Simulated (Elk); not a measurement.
BiO, 2 atoms in the cell. Symmetry: R3m, No. 160, trigonal system. Conventional cell: a = 4.000 Å, b = 4.000 Å, c = 9.367 Å, α = 90.00°, β = 90.00°, γ = 120.00°. Bi (site symmetry 3m) has 4 O at 2.41 to 2.44 Å as nearest neighbours. O (site symmetry 3m) is surrounded by 4 Bi at 2.41 to 2.44 Å. The cell comes from a database or a generator and needn't be the stable form of this composition.

```yaml
Program: Elk 11.2.3 (patched build)
Task: band structure
Functional: PBEsol
Potentials_or_basis: APW+lo
rgkmax: 8
k_mesh: 6 × 6 × 6
Occupations: fermi-dirac, width 0.05 eV
Spin: no spin polarisation
Band_path: G-L-B1
tasks: "[0, 21]"
Muffin-tin_radii: Bi 2.59, O 1.66 bohr
gmaxvr: 14
lmaxapw: 10
lmaxo: 10
nrmtscf: 1.5
nempty: 8
epspot: 1e-06
epsengy: 1e-05
maxscl: 120
tforce: yes
```

Potentials or basis: APW+lo.

Run with:

```console
$ OMP_NUM_THREADS=2 elk
```

Hardware: 2 threads of Arm Neoverse V2 (shared host).

Question: How long does it take, and how much memory?

Answer: It took 43 s on 2 threads of Arm Neoverse V2, with other jobs on the host, peak memory 0.14 GiB. Counts: scf iterations 19, k points 56, basis 294.
